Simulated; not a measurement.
# Si: a point defect seen from the nuclei (Hf on a Si site)

How do the nuclei near a point defect see it? The defect is Hf on a Si site in Si (cell charge 0), first unrelaxed. The cell is a supercell built from a COD entry (the entry's cell lengths or inner coordinates differ somewhat from later room-temperature determinations). Planned: a single point, then a relaxation, then a check of shift.

The COD entry's cell or inner coordinates are ideal or old and differ from later refinements, so a difference from it is no clean test against experiment.

Method: DFT, PBE, plane-wave PAW, default files, scalar-relativistic, as far as a step names no other.

**1. The system as given**

It takes space group F-43m (No. 216, cubic). The conventional cell has a = 16.281 Å, b = 16.281 Å, c = 16.281 Å, α = 90.00°, β = 90.00°, γ = 90.00°. Hf (site symmetry -43m) has 4 Si at 2.35 Å as nearest neighbours. Si (site symmetry m) has 4 Si at 2.35 Å as nearest neighbours. Around Si (site symmetry 3m) lie 4 Si at 2.35 Å. Around Si (site symmetry 2mm) lie 4 Si at 2.35 Å. Si (site symmetry 3m) is surrounded by 1 Hf at 2.35 Å and 3 Si at 2.35 Å. Only part of the 10 independent sites is listed.

Structure file:

```
Hf Si
1.0
     0.00000    8.14068    8.14068
     8.14068    0.00000    8.14068
     8.14068    8.14068    0.00000
Hf Si
1 53
Cartesian
  4.0703 4.0703 4.0703
  6.7839 6.7839 4.0703
  9.4975 9.4975 4.0703
  6.7839 4.0703 6.7839
  9.4975 6.7839 6.7839
  12.2110 9.4975 6.7839
  9.4975 4.0703 9.4975
  12.2110 6.7839 9.4975
  14.9246 9.4975 9.4975
  4.0703 6.7839 6.7839
  6.7839 9.4975 6.7839
  9.4975 12.2110 6.7839
  6.7839 6.7839 9.4975
  9.4975 9.4975 9.4975
  12.2110 12.2110 9.4975
  9.4975 6.7839 12.2110
  12.2110 9.4975 12.2110
  14.9246 12.2110 12.2110
  4.0703 9.4975 9.4975
  6.7839 12.2110 9.4975
  9.4975 14.9246 9.4975
  6.7839 9.4975 12.2110
  9.4975 12.2110 12.2110
  12.2110 14.9246 12.2110
  9.4975 9.4975 14.9246
  12.2110 12.2110 14.9246
  14.9246 14.9246 14.9246
  2.7136 2.7136 2.7136
  5.4271 5.4271 2.7136
  8.1407 8.1407 2.7136
  5.4271 2.7136 5.4271
  8.1407 5.4271 5.4271
  10.8542 8.1407 5.4271
  8.1407 2.7136 8.1407
  10.8542 5.4271 8.1407
  13.5678 8.1407 8.1407
  2.7136 5.4271 5.4271
  5.4271 8.1407 5.4271
  8.1407 10.8542 5.4271
  5.4271 5.4271 8.1407
  8.1407 8.1407 8.1407
  10.8542 10.8542 8.1407
  8.1407 5.4271 10.8542
  10.8542 8.1407 10.8542
  13.5678 10.8542 10.8542
  2.7136 8.1407 8.1407
  5.4271 10.8542 8.1407
  8.1407 13.5678 8.1407
  5.4271 8.1407 10.8542
  8.1407 10.8542 10.8542
  10.8542 13.5678 10.8542
  8.1407 8.1407 13.5678
  10.8542 10.8542 13.5678
  13.5678 13.5678 13.5678
```

Atom 1 of the input is the impurity.

**2. Gradients at the starting positions**

input.yaml

```yaml
crystal:
  lattice:
    - [0.0, 8.14068, 8.14068]
    - [8.14068, 0.0, 8.14068]
    - [8.14068, 8.14068, 0.0]
  atoms:
    - { symbol: Hf, position: [0.25, 0.25, 0.25] }
    - { symbol: Si, position: [0.25, 0.25, 0.5833333333] }
    - { symbol: Si, position: [0.25, 0.25, 0.9166666667] }
    - { symbol: Si, position: [0.25, 0.5833333333, 0.25] }
    - { symbol: Si, position: [0.25, 0.5833333333, 0.5833333333] }
    - { symbol: Si, position: [0.25, 0.5833333333, 0.9166666667] }
    - { symbol: Si, position: [0.25, 0.9166666667, 0.25] }
    - { symbol: Si, position: [0.25, 0.9166666667, 0.5833333333] }
    - { symbol: Si, position: [0.25, 0.9166666667, 0.9166666667] }
    - { symbol: Si, position: [0.5833333333, 0.25, 0.25] }
    - { symbol: Si, position: [0.5833333333, 0.25, 0.5833333333] }
    - { symbol: Si, position: [0.5833333333, 0.25, 0.9166666667] }
    - { symbol: Si, position: [0.5833333333, 0.5833333333, 0.25] }
    - { symbol: Si, position: [0.5833333333, 0.5833333333, 0.5833333333] }
    - { symbol: Si, position: [0.5833333333, 0.5833333333, 0.9166666667] }
    - { symbol: Si, position: [0.5833333333, 0.9166666667, 0.25] }
    - { symbol: Si, position: [0.5833333333, 0.9166666667, 0.5833333333] }
    - { symbol: Si, position: [0.5833333333, 0.9166666667, 0.9166666667] }
    - { symbol: Si, position: [0.9166666667, 0.25, 0.25] }
    - { symbol: Si, position: [0.9166666667, 0.25, 0.5833333333] }
    - { symbol: Si, position: [0.9166666667, 0.25, 0.9166666667] }
    - { symbol: Si, position: [0.9166666667, 0.5833333333, 0.25] }
    - { symbol: Si, position: [0.9166666667, 0.5833333333, 0.5833333333] }
    - { symbol: Si, position: [0.9166666667, 0.5833333333, 0.9166666667] }
    - { symbol: Si, position: [0.9166666667, 0.9166666667, 0.25] }
    - { symbol: Si, position: [0.9166666667, 0.9166666667, 0.5833333333] }
    - { symbol: Si, position: [0.9166666667, 0.9166666667, 0.9166666667] }
    - { symbol: Si, position: [0.1666666667, 0.1666666667, 0.1666666667] }
    - { symbol: Si, position: [0.1666666667, 0.1666666667, 0.5] }
    - { symbol: Si, position: [0.1666666667, 0.1666666667, 0.8333333333] }
    - { symbol: Si, position: [0.1666666667, 0.5, 0.1666666667] }
    - { symbol: Si, position: [0.1666666667, 0.5, 0.5] }
    - { symbol: Si, position: [0.1666666667, 0.5, 0.8333333333] }
    - { symbol: Si, position: [0.1666666667, 0.8333333333, 0.1666666667] }
    - { symbol: Si, position: [0.1666666667, 0.8333333333, 0.5] }
    - { symbol: Si, position: [0.1666666667, 0.8333333333, 0.8333333333] }
    - { symbol: Si, position: [0.5, 0.1666666667, 0.1666666667] }
    - { symbol: Si, position: [0.5, 0.1666666667, 0.5] }
    - { symbol: Si, position: [0.5, 0.1666666667, 0.8333333333] }
    - { symbol: Si, position: [0.5, 0.5, 0.1666666667] }
    - { symbol: Si, position: [0.5, 0.5, 0.5] }
    - { symbol: Si, position: [0.5, 0.5, 0.8333333333] }
    - { symbol: Si, position: [0.5, 0.8333333333, 0.1666666667] }
    - { symbol: Si, position: [0.5, 0.8333333333, 0.5] }
    - { symbol: Si, position: [0.5, 0.8333333333, 0.8333333333] }
    - { symbol: Si, position: [0.8333333333, 0.1666666667, 0.1666666667] }
    - { symbol: Si, position: [0.8333333333, 0.1666666667, 0.5] }
    - { symbol: Si, position: [0.8333333333, 0.1666666667, 0.8333333333] }
    - { symbol: Si, position: [0.8333333333, 0.5, 0.1666666667] }
    - { symbol: Si, position: [0.8333333333, 0.5, 0.5] }
    - { symbol: Si, position: [0.8333333333, 0.5, 0.8333333333] }
    - { symbol: Si, position: [0.8333333333, 0.8333333333, 0.1666666667] }
    - { symbol: Si, position: [0.8333333333, 0.8333333333, 0.5] }
    - { symbol: Si, position: [0.8333333333, 0.8333333333, 0.8333333333] }
kpoints:
  mp_grid: { grid: [2, 2, 2] }
scf:
  occupations: { method: fermi_dirac, width: 0.01 }
hamiltonian:
  xc: pbe
  pseudopotentials: { kind: paw }
output:
  forces: true
  stress: true
  populations: true
  efg: { quadrupole_moments_barn: { Hf: 3.365 }, contact_densities: true }
```

Run with:

```console
> dft run input.yaml --threads 1 --pin off --max-ram 3072MiB --backend cpu --events-out ev --progress --plain --runs-dir out
```

What it wrote:

```text
Warning: RAYON_NUM_THREADS=1 ignored (pool sized by the plan → 1); use --threads N
Hf: output.efg is read without spin–orbit coupling, which moves field gradients at and beside such atoms by some per cent and up to a factor of two; PAW files take it under magnetization.noncollinear and magnetization.spin_orbit
Engine: dft, x86_64-unknown-linux-gnu
Pseudopotentials: kind: paw
Pseudopotential: Hf, paw, valence charge 26, recommended cutoff 420 eV (normal), Hf.paw
Pseudopotential: Si, paw, valence charge 4, recommended cutoff 420 eV (normal), Si.paw
Functional definition: PBE
  parameter kappa = 0.804
  parameter beta = 0.06672455060314922
  exchange = pbe_x(kappa = kappa, mu = beta*pi^2/3)
  correlation = pbe_c(beta = beta)
Crystal: 54 atoms, lattice volume = 1078.977 Å³
Basis set: ecut = 420 eV, 21187 PW (Γ), exchange–correlation on 160×160×160 points (8 copies of the dense FFT grid, shifted against one another)
Bands: 173, of which v1, the nominal top of the filled ones, is band 119 counted from 1 (118 counted from 0)
Symmetry: 24 space group operations
Space group: F-43m (ITA 216), of the structure as read, at distance tolerance 1.0e-4 Å
k-points: 3 of 8
Non-local potential: Hf, projectors of the file, l = 0: 3, l = 1: 2, l = 2: 2, l = 3: 3
Non-local potential: Si, projectors of the file, l = 0: 2, l = 1: 2, l = 2: 2
PAW form: soft (Blöchl's): semilocal exchange-correlation on the pseudo side does not see the compensation charge
PAW one-centre angular grid: Hf, 590 points (default); XC on 64 Gauss nodes
PAW one-centre angular grid: Si, 110 points (default); XC on 64 Gauss nodes
Initial density: superposition of atomic densities (neutral atoms: chi_scale 0, normalization atom), corrected by the library's trained network
Initial wavefunctions: pseudopotential atomic-orbital guess
Functional: x = pbe(κ = 0.804, μ = 0.2195149727645171), c = pbe(β = 0.06672455060314922)
SCF iter   1: F=—  HF=-49414.464314 eV  |F-HF|=—  |Δ(HF+E_count)|=         —  Δρ=3.24e-3  dr2=3.75e-1  ethr=1.77e-3  ⟨swp⟩=6.0  Hψ=2348  notcnv=0  defer=61
preconditioner: auto → Resta (q_TF=auto, 2.121 Å⁻¹)  ε∞=5.5  [insulator: Δε(μ)=0.510 eV  Ē_g=8.102 eV  σ=0.010 eV  W_gap=1.00  n_scr=168 (ndim 8)  ℏωp=17.1 eV  f_vac=0.000  D(μ)=0.00/eV (n_scr^D=0)  ε∞_Penn≈5.5]
SCF iter   2: F=—  HF=-49414.416188 eV  |F-HF|=—  |Δ(HF+E_count)|=   4.81e-2  Δρ=1.91e-3  dr2=4.69e-2  ethr=1.57e-4  ⟨swp⟩=2.7  Hψ=685  notcnv=0  defer=137
SCF iter   3: F=—  HF=-49414.411611 eV  |F-HF|=—  |Δ(HF+E_count)|=   4.58e-3  Δρ=7.84e-4  dr2=1.30e-2  ethr=1.97e-5  ⟨swp⟩=2.7  Hψ=760  notcnv=0  defer=143
SCF iter   4: F=—  HF=-49414.410440 eV  |F-HF|=—  |Δ(HF+E_count)|=   1.17e-3  Δρ=3.21e-4  dr2=1.50e-3  ethr=5.45e-6  ⟨swp⟩=2.7  Hψ=758  notcnv=0  defer=143
SCF iter   5: F=—  HF=-49414.409969 eV  |F-HF|=—  |Δ(HF+E_count)|=   4.71e-4  Δρ=1.12e-4  dr2=1.62e-4  ethr=6.31e-7  ⟨swp⟩=2.0  Hψ=742  notcnv=0  defer=143
SCF iter   6: F=—  HF=-49414.410101 eV  |F-HF|=—  |Δ(HF+E_count)|=   1.32e-4  Δρ=3.36e-5  dr2=1.35e-5  ethr=6.82e-8  ⟨swp⟩=2.0  Hψ=716  notcnv=0  defer=143
SCF iter   7: F=—  HF=-49414.410438 eV  |F-HF|=—  |Δ(HF+E_count)|=   3.37e-4  Δρ=6.57e-6  dr2=9.15e-7  ethr=5.67e-9  ⟨swp⟩=2.0  Hψ=830  notcnv=0  defer=143
SCF iter   8: F=-49414.410439 eV  HF=-49414.410439 eV  |F-HF|=6.18e-8  |Δ(HF+E_count)|=   5.88e-7  Δρ=2.12e-6  dr2=5.94e-8  ethr=4.20e-11  ⟨swp⟩=13.3  Hψ=3258  notcnv=0
SCF 1 converged in 8 iterations: F = -49414.410439 eV  dr2 = 5.94e-8
SCF converged after 8 iterations
Free energy (F): -49414.410439 eV
Harris-Foulkes:  -49414.410439 eV  (|F-HF|=6.18e-8)
Internal energy: -49414.410439 eV  (E = F + TS)
E sigma→0 (E₀):  -49414.410439 eV
Fermi energy:    6.592758 eV
--- Per-component energies (eV) ---
[... 14 lines left out ...]
--- Forces (eV/Å), atoms counted from 1 ---
  atom   1  Hf    -0.00000000     0.00000000     0.00000000
  atom   2  Si     0.05839522     0.05839522     0.04767144
  atom   3  Si    -0.05839522    -0.05839522     0.04767144
  atom   4  Si     0.05839522     0.04767144     0.05839522
  atom   5  Si    -0.00233447     0.00233447     0.00233447
  atom   6  Si    -0.04767144    -0.05839522     0.05839522
[... 48 lines left out ...]
  max |Σ_I F_I| component: 5.97e-16 eV/Å
--- Stress (GPa, compression-positive) ---
        4.103135       0.000000      -0.000000
        0.000000       4.103135       0.000000
       -0.000000       0.000000       4.103135
  P = ⅓ Tr σ = 4.1031 GPa (41.031 kbar)
--- PAW observables at the nuclei: V_zz in 10²¹ V/m², potentials from the cell's mean, atoms counted from 1 ---
  atom   1  Hf V_zz =    +0.000000   η = 0.0000   by run symmetry: forbidden   C_q = +0.0000 MHz
            electrostatic potential = -14171.783463 V   contact ρ = 7528752.694725 e/Å³
  atom   2  Si V_zz =    +0.936333   η = 0.0629   by run symmetry: allowed
            electrostatic potential = -1358.726080 V   contact ρ = 12810.788658 e/Å³
  atom   3  Si V_zz =    +0.936333   η = 0.0629   by run symmetry: allowed
            electrostatic potential = -1358.726080 V   contact ρ = 12810.788658 e/Å³
  atom   4  Si V_zz =    +0.936333   η = 0.0629   by run symmetry: allowed
            electrostatic potential = -1358.726080 V   contact ρ = 12810.788658 e/Å³
  atom   5  Si V_zz =    -0.017654   η = 0.0000   by run symmetry: allowed
            electrostatic potential = -1358.800503 V   contact ρ = 12810.460586 e/Å³
  atom   6  Si V_zz =    +0.936333   η = 0.0629   by run symmetry: allowed
            electrostatic potential = -1358.726080 V   contact ρ = 12810.788658 e/Å³
  atom   7  Si V_zz =    +0.936333   η = 0.0629   by run symmetry: allowed
            electrostatic potential = -1358.726080 V   contact ρ = 12810.788658 e/Å³
  atom   8  Si V_zz =    +0.936333   η = 0.0629   by run symmetry: allowed
            electrostatic potential = -1358.726080 V   contact ρ = 12810.788658 e/Å³
  atom   9  Si V_zz =    -0.023540   η = 0.0000   by run symmetry: allowed
            electrostatic potential = -1358.818004 V   contact ρ = 12810.489617 e/Å³
  atom  10  Si V_zz =    +0.936333   η = 0.0629   by run symmetry: allowed
            electrostatic potential = -1358.726080 V   contact ρ = 12810.788658 e/Å³
  atom  11  Si V_zz =    -0.017654   η = 0.0000   by run symmetry: allowed
            electrostatic potential = -1358.800503 V   contact ρ = 12810.460586 e/Å³
  atom  12  Si V_zz =    +0.936333   η = 0.0629   by run symmetry: allowed
            electrostatic potential = -1358.726080 V   contact ρ = 12810.788658 e/Å³
  atom  13  Si V_zz =    -0.017654   η = 0.0000   by run symmetry: allowed
            electrostatic potential = -1358.800503 V   contact ρ = 12810.460586 e/Å³
  atom  14  Si V_zz =    -0.017654   η = 0.0000   by run symmetry: allowed
            electrostatic potential = -1358.800503 V   contact ρ = 12810.460586 e/Å³
  atom  15  Si V_zz =    +0.008912   η = 0.5144   by run symmetry: allowed
            electrostatic potential = -1358.811110 V   contact ρ = 12810.487412 e/Å³
  atom  16  Si V_zz =    +0.936333   η = 0.0629   by run symmetry: allowed
            electrostatic potential = -1358.726080 V   contact ρ = 12810.788658 e/Å³
  atom  17  Si V_zz =    +0.008912   η = 0.5144   by run symmetry: allowed
            electrostatic potential = -1358.811110 V   contact ρ = 12810.487412 e/Å³
  atom  18  Si V_zz =    +0.008912   η = 0.5144   by run symmetry: allowed
            electrostatic potential = -1358.811110 V   contact ρ = 12810.487412 e/Å³
  atom  19  Si V_zz =    +0.936333   η = 0.0629   by run symmetry: allowed
            electrostatic potential = -1358.726080 V   contact ρ = 12810.788658 e/Å³
  atom  20  Si V_zz =    +0.936333   η = 0.0629   by run symmetry: allowed
            electrostatic potential = -1358.726080 V   contact ρ = 12810.788658 e/Å³
  atom  21  Si V_zz =    -0.023540   η = 0.0000   by run symmetry: allowed
            electrostatic potential = -1358.818004 V   contact ρ = 12810.489617 e/Å³
  atom  22  Si V_zz =    +0.936333   η = 0.0629   by run symmetry: allowed
            electrostatic potential = -1358.726080 V   contact ρ = 12810.788658 e/Å³
  atom  23  Si V_zz =    +0.008912   η = 0.5144   by run symmetry: allowed
            electrostatic potential = -1358.811110 V   contact ρ = 12810.487412 e/Å³
  atom  24  Si V_zz =    +0.008912   η = 0.5144   by run symmetry: allowed
            electrostatic potential = -1358.811110 V   contact ρ = 12810.487412 e/Å³
  atom  25  Si V_zz =    -0.023540   η = 0.0000   by run symmetry: allowed
            electrostatic potential = -1358.818004 V   contact ρ = 12810.489617 e/Å³
  atom  26  Si V_zz =    +0.008912   η = 0.5144   by run symmetry: allowed
            electrostatic potential = -1358.811110 V   contact ρ = 12810.487412 e/Å³
  atom  27  Si V_zz =    -0.023540   η = 0.0000   by run symmetry: allowed
            electrostatic potential = -1358.818004 V   contact ρ = 12810.489617 e/Å³
  atom  28  Si V_zz =    -5.500625   η = 0.0000   by run symmetry: allowed
            electrostatic potential = -1359.897308 V   contact ρ = 12812.065966 e/Å³
  atom  29  Si V_zz =    -5.500625   η = 0.0000   by run symmetry: allowed
            electrostatic potential = -1359.897308 V   contact ρ = 12812.065966 e/Å³
  atom  30  Si V_zz =    +0.543737   η = 0.4004   by run symmetry: allowed
            electrostatic potential = -1358.784279 V   contact ρ = 12810.773702 e/Å³
  atom  31  Si V_zz =    -5.500625   η = 0.0000   by run symmetry: allowed
            electrostatic potential = -1359.897308 V   contact ρ = 12812.065966 e/Å³
  atom  32  Si V_zz =    +0.108623   η = 0.4568   by run symmetry: allowed
            electrostatic potential = -1358.814804 V   contact ρ = 12810.541413 e/Å³
  atom  33  Si V_zz =    +0.108623   η = 0.4568   by run symmetry: allowed
            electrostatic potential = -1358.814804 V   contact ρ = 12810.541413 e/Å³
  atom  34  Si V_zz =    +0.543737   η = 0.4004   by run symmetry: allowed
            electrostatic potential = -1358.784279 V   contact ρ = 12810.773702 e/Å³
  atom  35  Si V_zz =    +0.108623   η = 0.4568   by run symmetry: allowed
            electrostatic potential = -1358.814804 V   contact ρ = 12810.541413 e/Å³
  atom  36  Si V_zz =    +0.543737   η = 0.4004   by run symmetry: allowed
            electrostatic potential = -1358.784279 V   contact ρ = 12810.773702 e/Å³
  atom  37  Si V_zz =    -5.500625   η = 0.0000   by run symmetry: allowed
            electrostatic potential = -1359.897308 V   contact ρ = 12812.065966 e/Å³
  atom  38  Si V_zz =    +0.108623   η = 0.4568   by run symmetry: allowed
            electrostatic potential = -1358.814804 V   contact ρ = 12810.541413 e/Å³
  atom  39  Si V_zz =    +0.108623   η = 0.4568   by run symmetry: allowed
            electrostatic potential = -1358.814804 V   contact ρ = 12810.541413 e/Å³
  atom  40  Si V_zz =    +0.108623   η = 0.4568   by run symmetry: allowed
            electrostatic potential = -1358.814804 V   contact ρ = 12810.541413 e/Å³
  atom  41  Si V_zz =    -0.000000   η = 0.0000   by run symmetry: forbidden
            electrostatic potential = -1358.813418 V   contact ρ = 12810.485423 e/Å³
  atom  42  Si V_zz =    +0.108623   η = 0.4568   by run symmetry: allowed
            electrostatic potential = -1358.814804 V   contact ρ = 12810.541413 e/Å³
  atom  43  Si V_zz =    +0.108623   η = 0.4568   by run symmetry: allowed
            electrostatic potential = -1358.814804 V   contact ρ = 12810.541413 e/Å³
  atom  44  Si V_zz =    +0.108623   η = 0.4568   by run symmetry: allowed
            electrostatic potential = -1358.814804 V   contact ρ = 12810.541413 e/Å³
  atom  45  Si V_zz =    -0.020720   η = 0.0000   by run symmetry: allowed
            electrostatic potential = -1358.817113 V   contact ρ = 12810.482567 e/Å³
  atom  46  Si V_zz =    +0.543737   η = 0.4004   by run symmetry: allowed
            electrostatic potential = -1358.784279 V   contact ρ = 12810.773702 e/Å³
  atom  47  Si V_zz =    +0.108623   η = 0.4568   by run symmetry: allowed
            electrostatic potential = -1358.814804 V   contact ρ = 12810.541413 e/Å³
  atom  48  Si V_zz =    +0.543737   η = 0.4004   by run symmetry: allowed
            electrostatic potential = -1358.784279 V   contact ρ = 12810.773702 e/Å³
  atom  49  Si V_zz =    +0.108623   η = 0.4568   by run symmetry: allowed
            electrostatic potential = -1358.814804 V   contact ρ = 12810.541413 e/Å³
  atom  50  Si V_zz =    +0.108623   η = 0.4568   by run symmetry: allowed
            electrostatic potential = -1358.814804 V   contact ρ = 12810.541413 e/Å³
  atom  51  Si V_zz =    -0.020720   η = 0.0000   by run symmetry: allowed
            electrostatic potential = -1358.817113 V   contact ρ = 12810.482567 e/Å³
  atom  52  Si V_zz =    +0.543737   η = 0.4004   by run symmetry: allowed
            electrostatic potential = -1358.784279 V   contact ρ = 12810.773702 e/Å³
  atom  53  Si V_zz =    -0.020720   η = 0.0000   by run symmetry: allowed
            electrostatic potential = -1358.817113 V   contact ρ = 12810.482567 e/Å³
  atom  54  Si V_zz =    -0.020720   η = 0.0000   by run symmetry: allowed
            electrostatic potential = -1358.817113 V   contact ρ = 12810.482567 e/Å³
--- Band table (eV) ---
[... 3 lines left out ...]
--- Löwdin populations: 54 sites ---
  site symbol       q [e]
[... 54 lines left out ...]
  spilling = 0.008406 (of n_electrons = 238.000000)
```

Wall time 72 s (1 thread of AMD EPYC 7R43 (Zen 3), shared host); peak memory 1.7 GiB.

At the end: gap on the mesh 0.38 eV, largest force 3.550 eV/Å, pressure 4.1 GPa.

The printed gradients, by site:

```csv
site,atoms,distance from the defect (Å),V_zz (10²¹ V/m²),η,C_Q (MHz)
Hf,1,0.00,0.00,–,0 (¹⁷⁷Hf)
Si28,"28, 29, 31, 37",2.35,-5.50,0.00,–
Si2,"2, 3, 4, 6, …",3.84,0.94,0.06,–
Si32,"32, 33, 35, 38, …",4.50,0.11,0.46,–
Si15,"15, 17, 18, 23, …",5.43,0.009,0.51,–
Si30,"30, 34, 36, 46, …",5.91,0.54,0.40,–
Si5,"5, 11, 13, 14",6.65,-0.018,0.00,–
Si9,"9, 21, 25, 27",6.65,-0.024,0.00,–
Si45,"45, 51, 53, 54",7.05,-0.021,0.00,–
Si41,41,7.05,0.00,–,–
```

V_zz is the principal component of the electric field gradient with the largest magnitude, η = (V_xx − V_yy)/V_zz and C_Q = eQV_zz/h. Nuclear quadrupole moments: year-2017 set (Pyykkö). A dash under C_Q marks elements without a common quadrupolar isotope.

Direction of the V_zz axis (Cartesian unit vector):

```csv
site,atom,x,y,z
Si2,2,0.68,0.68,0.28
Si28,28,0.58,0.58,0.58
Si30,30,0.71,0.71,0.00
Si32,32,0.00,-0.71,0.71
```

(Part 1 of 3 ends here.)
